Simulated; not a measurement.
# H₂ on a Al(100) slab cut from the Fm-3m phase: a line through a two-coordinate scan, part 2 of 2

Aim: follow the energy of H₂ on a Al(100) slab cut from the Fm-3m phase (12 atoms of substrate and one adsorbate in a 2 × 2 cell) along one coordinate, height of the H2 axis above the plane of Al9, with the other held at distance H13-H14 = 0.650 Å.

DFT PBE, scalar-relativistic, plane waves, PAW. Earlier steps stand in the parts before.

## (7) The run at (0.650 Å, 1.73 Å)

input.yaml reads:

```yaml
crystal:
  lattice:
    - [5.7135165837, 0.0, 0.0]
    - [0.0, 5.7135165837, 0.0]
    - [0.0, 0.0, 22.1746954317]
  atoms:
    - { symbol: Al, position: [0.25, 0.25, 0.1803857921] }
    - { symbol: Al, position: [0.25, 0.75, 0.1803857921] }
    - { symbol: Al, position: [0.75, 0.25, 0.1803857921] }
    - { symbol: Al, position: [0.75, 0.75, 0.1803857921] }
    - { symbol: Al, position: [0.0, 0.0, 0.2744050922] }
    - { symbol: Al, position: [0.0, 0.5, 0.2744050922] }
    - { symbol: Al, position: [0.5, 0.0, 0.2744050922] }
    - { symbol: Al, position: [0.5, 0.5, 0.2744050922] }
    - { symbol: Al, position: [0.25, 0.25, 0.3686497277] }
    - { symbol: Al, position: [0.25, 0.75, 0.3686497277] }
    - { symbol: Al, position: [0.75, 0.25, 0.3686497277] }
    - { symbol: Al, position: [0.75, 0.75, 0.3686497277] }
    - { symbol: H, position: [0.25, 0.9431173437, 0.4466665827] }
    - { symbol: H, position: [0.25, 1.0568826563, 0.4466665827] }
basis:
  ecutwfc: 420
kpoints:
  mp_grid: { grid: [5, 5, 1] }
hamiltonian:
  xc: pbe
  pseudopotentials: { kind: paw, paw: { folder: soft_1 } }
scf:
  occupations: { method: gaussian, width: 0.1 }
output:
  forces: true
  eigenvalues: true
efield:
  axis: 3
  dipole_correction: true
  ramp_width: 0.04
```

Run with:

```sh
> dft run input.yaml --threads 1 --pin off --max-ram 3072MiB --backend cpu --events-out ev --progress --plain --runs-dir out
```

The log of the run, shortened:

```text
Warning: RAYON_NUM_THREADS=1 ignored (pool sized by the plan → 1); use --threads N
[...]
Pseudopotentials: kind: paw
Pseudopotential: Al, paw, valence charge 3, recommended cutoff 420 eV (normal), <dir>
Pseudopotential: H, paw, valence charge 1, recommended cutoff 420 eV (normal), <dir>
Functional definition: PBE
[...]
Crystal: 14 atoms, lattice volume = 723.877 Å³
Basis set: ecut = 420 eV, 14199 PW (Γ), exchange–correlation on 80×80×300 points (8 copies of the dense FFT grid, shifted against one another)
Bands: 33, of which v1, the nominal top of the filled ones, is band 19 counted from 1 (18 counted from 0)
Symmetry: 4 space group operations
Space group: Pmm2 (ITA 25), of the structure as read, at distance tolerance 9.0e-5 Å
k-points: 9 of 25
[...]
SCF converged after 9 iterations
Free energy (F): -6476.932351 eV
[...]
E sigma→0 (E₀):  -6476.916863 eV
Entropy (-TS):   -0.030977 eV (-2.213 meV/atom)
Fermi energy:    -0.710832 eV
Dipole field:    D = 0.018223 V/Å  (p = 0.072898 e·Å, saw-weighted, corrected)
Work function:   Φ+ = 3.9482 eV   Φ− = 4.3523 eV
Levels:          The Fermi level and band energies are counted from a zero that moves with the ramp; work functions are not
[...]
--- Forces (eV/Å), atoms counted from 1 ---
  atom   1  Al     0.00000000    -0.03364114     0.05022704
  atom   2  Al     0.00000000     0.03364114     0.05022704
  atom   3  Al     0.00000000     0.04257800    -0.02043597
  atom   4  Al     0.00000000    -0.04257800    -0.02043597
  atom   5  Al    -0.08539433     0.00000000     0.07213288
  atom   6  Al    -0.00143200     0.00000000    -0.02436621
  atom   7  Al     0.08539433     0.00000000     0.07213288
  atom   8  Al     0.00143200     0.00000000    -0.02436621
[...]
--- Band table (eV; the first three rows and the last of 9) ---
[...]
```

It took 35 s on 1 thread of Arm Neoverse N1, shared host; peak memory 0.65 GiB.

Read from this run: work function 3.95 eV (top face), 4.35 eV (bottom face); dipole along +c 0.073 e·Å per cell.

## (8) The run at (0.650 Å, 2.60 Å)

Edit input.yaml of step 7 so:

```diff
@@ -18,4 +18,4 @@
     - { symbol: Al, position: [0.75, 0.75, 0.3686497277] }
-    - { symbol: H, position: [0.25, 0.9431173437, 0.4466665827] }
-    - { symbol: H, position: [0.25, 1.0568826563, 0.4466665827] }
+    - { symbol: H, position: [0.25, 0.9431173437, 0.4859004925] }
+    - { symbol: H, position: [0.25, 1.0568826563, 0.4859004925] }
 basis:
```

Run with:

```sh
> dft run input.yaml --threads 1 --pin off --max-ram 3072MiB --backend cpu --events-out ev --progress --plain --runs-dir out
```

The log of the run, shortened:

```text
[...]
SCF converged after 9 iterations
Free energy (F): -6477.717384 eV
[...]
E sigma→0 (E₀):  -6477.707090 eV
Entropy (-TS):   -0.020587 eV (-1.471 meV/atom)
Fermi energy:    -0.939862 eV
Dipole field:    D = 0.008616 V/Å  (p = 0.034467 e·Å, saw-weighted, corrected)
Work function:   Φ+ = 4.3226 eV   Φ− = 4.5137 eV
Levels:          The Fermi level and band energies are counted from a zero that moves with the ramp; work functions are not
[...]
--- Forces (eV/Å), atoms counted from 1 ---
  atom   1  Al     0.00000000     0.01215767     0.01431671
  atom   2  Al     0.00000000    -0.01215767     0.01431671
  atom   3  Al     0.00000000     0.00905632     0.00894427
  atom   4  Al     0.00000000    -0.00905632     0.00894427
  atom   5  Al    -0.02494395     0.00000000     0.00258538
  atom   6  Al     0.00549923     0.00000000     0.00645734
  atom   7  Al     0.02494395     0.00000000     0.00258538
  atom   8  Al    -0.00549923     0.00000000     0.00645734
[...]
--- Band table (eV; the first three rows and the last of 9) ---
[...]
```

Run time: 34 s. Hardware: 1 thread of Arm Neoverse N1, shared host; peak memory 0.65 GiB.

From the log: work function 4.32 eV (top face), 4.51 eV (bottom face); dipole along +c 0.034 e·Å per cell.

## (9) Grid point (0.650 Å, 3.00 Å)

Edit input.yaml of step 8 so:

```diff
@@ -18,4 +18,4 @@
     - { symbol: Al, position: [0.75, 0.75, 0.3686497277] }
-    - { symbol: H, position: [0.25, 0.9431173437, 0.4859004925] }
-    - { symbol: H, position: [0.25, 1.0568826563, 0.4859004925] }
+    - { symbol: H, position: [0.25, 0.9431173437, 0.5039390717] }
+    - { symbol: H, position: [0.25, 1.0568826563, 0.5039390717] }
 basis:
```

Run with:

```sh
> dft run input.yaml --threads 1 --pin off --max-ram 3072MiB --backend cpu --events-out ev --progress --plain --runs-dir out
```

The log of the run, shortened:

```text
Warning: RAYON_NUM_THREADS=1 ignored (pool sized by the plan → 1); use --threads N
[...]
Pseudopotentials: kind: paw
Pseudopotential: Al, paw, valence charge 3, recommended cutoff 420 eV (normal), <dir>
Pseudopotential: H, paw, valence charge 1, recommended cutoff 420 eV (normal), <dir>
Functional definition: PBE
[...]
Crystal: 14 atoms, lattice volume = 723.877 Å³
Basis set: ecut = 420 eV, 14199 PW (Γ), exchange–correlation on 80×80×300 points (8 copies of the dense FFT grid, shifted against one another)
Bands: 33, of which v1, the nominal top of the filled ones, is band 19 counted from 1 (18 counted from 0)
Symmetry: 4 space group operations
Space group: Pmm2 (ITA 25), of the structure as read, at distance tolerance 9.0e-5 Å
k-points: 9 of 25
[...]
SCF converged after 9 iterations
Free energy (F): -6477.830444 eV
[...]
E sigma→0 (E₀):  -6477.820786 eV
Entropy (-TS):   -0.019315 eV (-1.380 meV/atom)
Fermi energy:    -0.977895 eV
Dipole field:    D = 0.004546 V/Å  (p = 0.018184 e·Å, saw-weighted, corrected)
Work function:   Φ+ = 4.4146 eV   Φ− = 4.5154 eV
Levels:          The Fermi level and band energies are counted from a zero that moves with the ramp; work functions are not
[...]
--- Forces (eV/Å), atoms counted from 1 ---
  atom   1  Al     0.00000000     0.00677598     0.01515288
  atom   2  Al     0.00000000    -0.00677598     0.01515288
  atom   3  Al     0.00000000     0.00285800     0.01379504
  atom   4  Al     0.00000000    -0.00285800     0.01379504
  atom   5  Al    -0.01064597     0.00000000     0.00533915
  atom   6  Al     0.00285084     0.00000000     0.00998295
  atom   7  Al     0.01064597     0.00000000     0.00533915
  atom   8  Al    -0.00285084     0.00000000     0.00998295
[...]
--- Band table (eV; the first three rows and the last of 9) ---
[...]
```

It took 35 s on 1 thread of Arm Neoverse N1, shared host; peak memory 0.65 GiB.

Read from this run: work function 4.41 eV (top face), 4.52 eV (bottom face); dipole along +c 0.018 e·Å per cell.

## (10) Grid point (0.650 Å, 3.60 Å)

Edit input.yaml of step 9 so:

```diff
@@ -18,4 +18,4 @@
     - { symbol: Al, position: [0.75, 0.75, 0.3686497277] }
-    - { symbol: H, position: [0.25, 0.9431173437, 0.5039390717] }
-    - { symbol: H, position: [0.25, 1.0568826563, 0.5039390717] }
+    - { symbol: H, position: [0.25, 0.9431173437, 0.5309969405] }
+    - { symbol: H, position: [0.25, 1.0568826563, 0.5309969405] }
 basis:
```

Run with:

```sh
> dft run input.yaml --threads 1 --pin off --max-ram 3072MiB --backend cpu --events-out ev --progress --plain --runs-dir out
```

The log of the run, shortened:

```text
[...]
SCF converged after 9 iterations
Free energy (F): -6477.882281 eV
[...]
E sigma→0 (E₀):  -6477.872873 eV
Entropy (-TS):   -0.018815 eV (-1.344 meV/atom)
Fermi energy:    -1.003733 eV
Dipole field:    D = 0.001237 V/Å  (p = 0.004947 e·Å, saw-weighted, corrected)
Work function:   Φ+ = 4.4836 eV   Φ− = 4.5110 eV
Levels:          The Fermi level and band energies are counted from a zero that moves with the ramp; work functions are not
[...]
--- Forces (eV/Å), atoms counted from 1 ---
  atom   1  Al     0.00000000     0.00197599     0.01696063
  atom   2  Al     0.00000000    -0.00197599     0.01696063
  atom   3  Al     0.00000000     0.00040417     0.01708633
  atom   4  Al     0.00000000    -0.00040417     0.01708633
  atom   5  Al    -0.00236652     0.00000000     0.00921857
  atom   6  Al     0.00100183     0.00000000     0.01101783
  atom   7  Al     0.00236652     0.00000000     0.00921857
  atom   8  Al    -0.00100183     0.00000000     0.01101783
[...]
--- Band table (eV; the first three rows and the last of 9) ---
[...]
```

It took 38 s on 1 thread of Arm Neoverse N1, shared host; peak memory 0.65 GiB.

This gives work function 4.48 eV (top face), 4.51 eV (bottom face).

## (11) The line in numbers

What follows sums up all 2 parts.

| height of the H2 axis above the plane of Al9 (Å) | step | energy (eV) | slope (eV per Å) | work function of the top face (eV) | dipole moment (e·Å) |
| --- | --- | --- | --- | --- | --- |
| 0.45 | 3 | 7.97 | −11.4 | 4.12 | 0.036 |
| 0.77 | 4 | 4.60 | −8.8 | 4.04 | 0.045 |
| 1.09 | 5 | 2.49 | −4.5 | 3.99 | 0.058 |
| 1.41 | 6 | 1.49 | −2.1 | 3.94 | 0.068 |
| 1.73 | 7 | 0.95 | −1.4 | 3.95 | 0.073 |
| 2.05 | – | 0.56 | −1.0 | 4.09 | 0.064 |
| 2.60 | 8 | 0.16 | −0.4 | 4.32 | 0.035 |
| 3.00 | 9 | 0.05 | −0.2 | 4.41 | 0.018 |
| 3.60 | 10 | 0.00 | 0.0 | 4.48 | 0.005 |

Energies count from the lowest point of the line. Rows without a step come from runs not printed here or follow by symmetry. Slopes come from the forces (and the stress, where the cell changes), not from differences of energies.

**Reading.** The energy is lowest at the end of the line, 3.60 Å, so the minimum along this coordinate may lie outside the range. The highest point computed, at 0.45 Å, lies 7.97 eV above the lowest. This is one cut through a surface in two coordinates; the map's lowest point lies off it. The runs have no spin polarisation; an open-shell atom or a torn bond's fragment regains its moment more than about 2.3 Å from its partners, so points where that holds lie too high, by up to some tenths of an eV; an intact closed-shell molecule is not affected.
